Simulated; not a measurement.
# C₃H₅Cl₃HfTe: single points with varied inputs

Aim: run C₃H₅Cl₃HfTe under a spread of inputs, and see what each costs and gives.

The runs use an electronic-structure code, Gaussian basis; the settings change from run to run.

## 1. The relaxed structure

The structure was relaxed beforehand with PBE0-D4 in a triple-zeta def2 set. Te, Hf take a core potential in def2 sets; no spin-orbit term is included.

SMILES `C=CC[Te][Hf]([Cl])([Cl])[Cl]`, 13 atoms, charge 0, spin multiplicity 1.

Atoms are counted from 1 here; the program's logs count them from 0.

Bond lengths: C1–C2 1.344 Å, C1–H9 1.085 Å, C1–H10 1.084 Å, C2–C3 1.475 Å, C2–H11 1.088 Å, C3–Te4 2.177 Å, C3–H12 1.088 Å, C3–H13 1.088 Å, Te4–Hf5 2.812 Å, Hf5–Cl6 2.347 Å, Hf5–Cl7 2.341 Å, Hf5–Cl8 2.325 Å. Angles: C2–C1–H9 121.3°, C2–C1–H10 121.0°, H9–C1–H10 117.4°, C1–C2–C3 124.9°, C1–C2–H11 119.0°, C3–C2–H11 116.1°, C2–C3–Te4 103.3°, C2–C3–H12 112.9°, C2–C3–H13 113.5°, Te4–C3–H12 107.2°, Te4–C3–H13 108.5°, H12–C3–H13 110.9°, C3–Te4–Hf5 89.3°, Te4–Hf5–Cl6 119.3°, Te4–Hf5–Cl7 118.4°, Te4–Hf5–Cl8 91.2°, Cl6–Hf5–Cl7 115.2°, Cl6–Hf5–Cl8 102.9° and more.

## 2. wB97X-V/ANO-RCC-VTZP

Options: atoms shaken by 0.03 Å.

The input, in.yaml:

```yaml
crystal:
  periodic: [false, false, false]
  atoms:
    - {symbol: C, position_ang: [0.410920, -1.102370, 0.915880]}
    - {symbol: C, position_ang: [-0.704011, -0.273469, 0.878429]}
    - {symbol: C, position_ang: [-1.876849, -0.417768, -0.028350]}
    - {symbol: Te, position_ang: [-1.482742, 0.958029, -1.631711]}
    - {symbol: Hf, position_ang: [1.270816, 0.995047, -0.854733]}
    - {symbol: Cl, position_ang: [1.919719, 2.043039, 1.167190]}
    - {symbol: Cl, position_ang: [2.645391, -0.846622, -1.480554]}
    - {symbol: Cl, position_ang: [1.787388, 2.557500, -2.464884]}
    - {symbol: H, position_ang: [0.423225, -2.001175, 0.319529]}
    - {symbol: H, position_ang: [1.237628, -0.959248, 1.547468]}
    - {symbol: H, position_ang: [-0.753704, 0.512429, 1.546226]}
    - {symbol: H, position_ang: [-2.806785, -0.144638, 0.436979]}
    - {symbol: H, position_ang: [-1.995111, -1.423733, -0.447208]}
basis:
  gaussian: {orbitals: ANO-RCC-VTZP}
hamiltonian: {xc: {name: wB97X-V}}
```

Started as:

```sh
$ dft run in.yaml --threads 2 --pin off --events-out ev --progress --plain --max-ram 20480MiB --backend cuda --devices 0, --max-vram 18GiB
```

What it wrote:

```text
Functional definition: wB97X-V
  name "wB97X-V"
  cite "Mardirossian & Head-Gordon, Phys. Chem. Chem. Phys. 16, 9904 (2014) doi:10.1039/C3CP54374A"
  cite "Becke, J. Chem. Phys. 107, 8554 (1997) doi:10.1063/1.475007"
  cite "Vydrov & Van Voorhis, J. Chem. Phys. 133, 244103 (2010) doi:10.1063/1.3521275"
  parameter omega = 0.3/bohr
  parameter cx = 0.167
  parameter cx1 = 0.603
  parameter cx2 = 1.194
  parameter css0 = 0.556
  parameter css1 = -0.257
  parameter cos0 = 1.219
  parameter cos1 = -1.850
  parameter b = 6.0
  parameter c = 0.01
  exchange = spin_sum(e_x_unif_sr(omega)*poly(b97_u_x, 1 - cx, cx1, cx2)) + cx*exact_x_sr(omega) + exact_x_lr(omega)
  correlation = spin_sum(e_c_pw_same_spin*poly(b97_u_same, css0, css1))
      + integral(e_c_pw_opposite_spin*poly(b97_u_opposite, cos0, cos1)) + vv10(b, c)
3822 factors; their error is unknown
637 factors; integrals over basis functions are off by at most 6.2e-6 eV
mean field evaluation 1: about -636084.8071 eV, gradient 6.3e1 eV
mean field evaluation 2: about -636080.7396 eV, gradient 1.1e2 eV
mean field evaluation 4: about -636091.1989 eV, gradient 3.0e0 eV
mean field evaluation 8: about -636091.2377 eV, gradient 3.3e-1 eV
mean field evaluation 16: about -636091.9537 eV, gradient 2.0e-3 eV
mean field -636091.95367409 eV, -23375.9481389109 hartree, gradient 1.5e-5 eV, S^2 0.000000; 0 other end points of the search recorded, 0 dependent functions left out
reference -636091.95367024 eV, -23375.9481387696 hartree; 99, 99 occupied and 335, 335 virtual orbitals, 3822 factors
Total energy: -636091.95367024 eV, -23375.9481387696 hartree
Relativity: scalar
```

Wall time 23 s (1 × H100 (card shared with other runs) with 2 threads of AMD EPYC 7R13, shared host); peak host memory 1.6 GiB.

## 3. CCSD(T)/def2-mTZVPP

This run has correlated electrons set to all.

The input, in.yaml:

```yaml
crystal:
  periodic: [false, false, false]
  atoms:
    - {symbol: C, position_ang: [0.368121, -1.082389, 0.894517]}
    - {symbol: C, position_ang: [-0.716106, -0.287864, 0.892423]}
    - {symbol: C, position_ang: [-1.867419, -0.435561, -0.017206]}
    - {symbol: Te, position_ang: [-1.431930, 0.982834, -1.610600]}
    - {symbol: Hf, position_ang: [1.271298, 0.970362, -0.837410]}
    - {symbol: Cl, position_ang: [1.898498, 2.018340, 1.167159]}
    - {symbol: Cl, position_ang: [2.600337, -0.851304, -1.467415]}
    - {symbol: Cl, position_ang: [1.787585, 2.570342, -2.442898]}
    - {symbol: H, position_ang: [0.421636, -1.963290, 0.264197]}
    - {symbol: H, position_ang: [1.178212, -0.920668, 1.596138]}
    - {symbol: H, position_ang: [-0.751094, 0.558276, 1.575955]}
    - {symbol: H, position_ang: [-2.807472, -0.130219, 0.437208]}
    - {symbol: H, position_ang: [-1.951658, -1.428841, -0.452068]}
basis:
  gaussian: {orbitals: def2-mTZVPP}
hamiltonian: {xc: {name: HF}}
correlation: {method: ccsd_t, electrons: all}
```

The command is unchanged.

What it wrote:

```text
Functional definition: HF
  name "HF"
  cite "Fock, Z. Phys. 61, 126 (1930) doi:10.1007/BF01340294"
  parent pbe
  exchange = exact_x
  correlation = 0
2311 factors; integrals over basis functions are off by at most 1.1e-3 eV
mean field evaluation 1: about -49242.7990 eV, gradient 3.7e1 eV
mean field evaluation 2: about -49242.9995 eV, gradient 3.7e1 eV
mean field evaluation 4: about -49247.2215 eV, gradient 5.3e0 eV
mean field evaluation 8: about -49247.3306 eV, gradient 3.7e-1 eV
mean field evaluation 16: about -49242.7992 eV, gradient 3.7e1 eV
mean field -49247.33182783 eV, -1809.8060636324 hartree, gradient 2.8e-6 eV, S^2 0.000000; 0 other end points of the search recorded, 0 dependent functions left out
reference -49247.33182783 eV, -1809.8060636324 hartree; 55, 55 occupied and 180, 180 virtual orbitals, 2311 factors
second order -40.74769629 eV of doubles, -0.00000000 eV of singles
cycle   1  -41.00127263 eV  change   -2.5e-1 eV  update   1.6e-1
cycle   2  -41.81075844 eV  change   -8.1e-1 eV  update   5.9e-2
cycle   3  -42.08905105 eV  change   -2.8e-1 eV  update   2.9e-2
cycle   4  -42.08273601 eV  change    6.3e-3 eV  update   8.9e-3
cycle   5  -42.07432048 eV  change    8.4e-3 eV  update   4.0e-3
cycle   6  -42.07593773 eV  change   -1.6e-3 eV  update   1.5e-3
cycle   7  -42.07600601 eV  change   -6.8e-5 eV  update   7.4e-4
cycle   8  -42.07563784 eV  change    3.7e-4 eV  update   2.5e-4
cycle   9  -42.07575095 eV  change   -1.1e-4 eV  update   1.2e-4
perturbative correction -1.54833193 eV, -0.0569001489 hartree
Total energy: -49290.95591071 eV, -1811.4092191087 hartree
```

Run time: 23 s. Hardware: 1 × H100 (card shared with other runs) with 2 threads of AMD EPYC 7R13, shared host; peak host memory 0.86 GiB.

T1 0.010.

## 4. SPW92/x2c-TZVPPall

This run has high accuracy.

in.yaml: that of step 3 with these lines changed.

```diff
@@ -17,4 +17,4 @@
 basis:
-  gaussian: {orbitals: def2-mTZVPP}
-hamiltonian: {xc: {name: HF}}
-correlation: {method: ccsd_t, electrons: all}
+  gaussian: {orbitals: x2c-TZVPPall}
+hamiltonian: {xc: {name: SPW92}}
+accuracy: high
```

The command is unchanged.

What it wrote:

```text
Functional definition: SPW92
  name "SPW92"
  cite "Dirac, Proc. Camb. Phil. Soc. 26, 376 (1930) doi:10.1017/S0305004100016108"
  cite "Slater, Phys. Rev. 81, 385 (1951) doi:10.1103/PhysRev.81.385"
  cite "Perdew & Wang, Phys. Rev. B 45, 13244 (1992) doi:10.1103/PhysRevB.45.13244"
  exchange = slater_x
  correlation = pw_c
7565 factors; integrals over basis functions are off by at most 2.6e-7 eV
mean field evaluation 1: about -635487.8178 eV, gradient 1.2e2 eV
mean field evaluation 2: about -634985.8228 eV, gradient 3.2e2 eV
mean field evaluation 4: about -635491.6143 eV, gradient 1.2e2 eV
mean field evaluation 8: about -635523.5934 eV, gradient 1.9e0 eV
mean field evaluation 16: about -635523.5963 eV, gradient 1.6e-2 eV
mean field -635523.59634896 eV, -23355.0613924587 hartree, gradient 5.9e-8 eV, S^2 0.000000; 0 other end points of the search recorded, 0 dependent functions left out
reference -635523.59635528 eV, -23355.0613926912 hartree; 99, 99 occupied and 347, 347 virtual orbitals, 7565 factors
Total energy: -635523.59635528 eV, -23355.0613926912 hartree
Relativity: scalar
```

Wall time 19 s (1 × H100 (card shared with other runs) with 2 threads of AMD EPYC 7R13, shared host); peak host memory 1.8 GiB.

## 5. CCSD/def2-SVPD

in.yaml: that of step 4 with these lines changed.

```diff
@@ -17,4 +17,4 @@
 basis:
-  gaussian: {orbitals: x2c-TZVPPall}
-hamiltonian: {xc: {name: SPW92}}
-accuracy: high
+  gaussian: {orbitals: def2-SVPD}
+hamiltonian: {xc: {name: HF}}
+correlation: {method: ccsd}
```

The command is unchanged.

What it wrote:

```text
Functional definition: HF
  name "HF"
  cite "Fock, Z. Phys. 61, 126 (1930) doi:10.1007/BF01340294"
  parent pbe
  exchange = exact_x
  correlation = 0
2501 factors; integrals over basis functions are off by at most 9.4e-4 eV
mean field evaluation 1: about -49227.5771 eV, gradient 3.6e1 eV
mean field evaluation 2: about -49227.9372 eV, gradient 3.6e1 eV
mean field evaluation 4: about -49232.1891 eV, gradient 5.3e0 eV
mean field evaluation 8: about -49232.3118 eV, gradient 3.4e-1 eV
mean field evaluation 16: about -49232.3130 eV, gradient 2.1e-6 eV
mean field -49232.31296328 eV, -1809.2541305402 hartree, gradient 2.1e-6 eV, S^2 0.000000; 0 other end points of the search recorded, 0 dependent functions left out
22 core orbitals not correlated: weight in the atoms' cores, before any rotation towards them, 1.000 or more for the frozen orbitals, at most 0.000 for the correlated occupied ones
reference -49232.31296328 eV, -1809.2541305402 hartree; 33, 33 occupied and 196, 196 virtual orbitals, 2501 factors
second order -33.61279520 eV of doubles, -0.00000000 eV of singles
cycle   1  -34.06908288 eV  change   -4.6e-1 eV  update   1.8e-1
cycle   2  -34.87942039 eV  change   -8.1e-1 eV  update   6.7e-2
cycle   3  -35.15667202 eV  change   -2.8e-1 eV  update   3.5e-2
cycle   4  -35.15663147 eV  change    4.1e-5 eV  update   1.1e-2
cycle   5  -35.14842724 eV  change    8.2e-3 eV  update   4.9e-3
cycle   6  -35.14893287 eV  change   -5.1e-4 eV  update   1.9e-3
cycle   7  -35.14922993 eV  change   -3.0e-4 eV  update   1.0e-3
cycle   8  -35.14911346 eV  change    1.2e-4 eV  update   3.4e-4
cycle   9  -35.14924294 eV  change   -1.3e-4 eV  update   1.6e-4
cycle  10  -35.14917747 eV  change    6.5e-5 eV  update   5.3e-5
Total energy: -49267.46214075 eV, -1810.5458389874 hartree
```

It took 3.5 s on 1 × H100 (card shared with other runs) with 2 threads of AMD EPYC 7R13, shared host; peak host memory 0.89 GiB.

T1 0.015.

## 6. B2PLYP/def2-TZVPD

This run has charge +1, multiplicity 2.

in.yaml: that of step 5 with these lines changed.

```diff
@@ -17,4 +17,6 @@
 basis:
-  gaussian: {orbitals: def2-SVPD}
-hamiltonian: {xc: {name: HF}}
-correlation: {method: ccsd}
+  gaussian: {orbitals: def2-TZVPD}
+total_charge: 1
+magnetization: {spin_polarized: true, initial_magnetization: 1}
+hamiltonian: {xc: {name: B2PLYP}}
+output: {forces: true}
```

The command is unchanged.

What it wrote:

```text
Functional definition: B2PLYP
  name "B2PLYP"
  cite "Grimme, J. Chem. Phys. 124, 034108 (2006) doi:10.1063/1.2148954"
  cite "Becke, Phys. Rev. A 38, 3098 (1988) doi:10.1103/PhysRevA.38.3098"
  cite "Lee, Yang & Parr, Phys. Rev. B 37, 785 (1988) doi:10.1103/PhysRevB.37.785"
  parameter a = 0.53
  parameter c = 0.27
  exchange = (1 - a)*b88_x + a*exact_x
  correlation = (1 - c)*lyp_c + c*(mp2_os + mp2_ss)
2795 factors; integrals over basis functions are off by at most 1.2e-3 eV
mean field evaluation 1: about -49312.2841 eV, gradient 4.8e1 eV
mean field evaluation 2: about -49312.4302 eV, gradient 4.8e1 eV
mean field evaluation 4: about -49323.9311 eV, gradient 1.2e1 eV
mean field evaluation 8: about -49324.8793 eV, gradient 8.2e-1 eV
mean field evaluation 16: about -49324.8859 eV, gradient 1.9e-2 eV
mean field evaluation 32: about -49324.8859 eV, gradient 8.9e-5 eV
mean field -49324.88591204 eV, -1812.6561236588 hartree, gradient 8.1e-6 eV, S^2 0.756366; 3 other end points of the search recorded, 0 dependent functions left out
22 core orbitals not correlated: weight in the atoms' cores, before any rotation towards them, 1.000 or more for the frozen orbitals, at most 0.000 for the correlated occupied ones
reference -49324.88615518 eV, -1812.6561325942 hartree; 33, 32 occupied and 341, 342 virtual orbitals, 2795 factors
second order -58.64280615 eV of doubles, -0.00000000 eV of singles
the calculation of the forces begins
Total energy: -49340.71971284 eV, -1813.2380051058 hartree
Atom 0 at     0.368121    -1.082389     0.894517 Å, force    -0.066301    -0.218343     0.075271 eV/Å
Atom 1 at    -0.716106    -0.287864     0.892423 Å, force     0.502694     0.170299     0.389056 eV/Å
Atom 2 at    -1.867419    -0.435561    -0.017206 Å, force    -0.114378     0.080681     0.019454 eV/Å
Atom 3 at    -1.431930     0.982834    -1.610600 Å, force    -1.706030     0.021343    -0.690081 eV/Å
Atom 4 at     1.271298     0.970362    -0.837410 Å, force     2.332253     0.083257     0.650791 eV/Å
Atom 5 at     1.898498     2.018340     1.167159 Å, force    -0.169116    -0.149897    -0.365358 eV/Å
Atom 6 at     2.600337    -0.851304    -1.467415 Å, force    -0.326308     0.282971     0.078086 eV/Å
Atom 7 at     1.787585     2.570342    -2.442898 Å, force    -0.251522    -0.152291     0.111249 eV/Å
Atom 8 at     0.421636    -1.963290     0.264197 Å, force     0.016290     0.006104     0.056505 eV/Å
Atom 9 at     1.178212    -0.920668     1.596138 Å, force    -0.059054    -0.026589    -0.019381 eV/Å
Atom 10 at    -0.751094     0.558276     1.575955 Å, force    -0.003675    -0.077681     0.028575 eV/Å
Atom 11 at    -2.807472    -0.130219     0.437208 Å, force    -0.081301    -0.022899    -0.135010 eV/Å
Atom 12 at    -1.951658    -1.428841    -0.452068 Å, force    -0.073552     0.003046    -0.199155 eV/Å
Dipole moment:    -1.345582    -0.622530     0.327583 e Å
```

Wall time 25 s (1 × H100 (card shared with other runs) with 2 threads of AMD EPYC 7R13, shared host); peak host memory 3.8 GiB.

Largest force 2.423 eV/Å, ⟨S²⟩ 0.756.

[end of part 1 of 2]
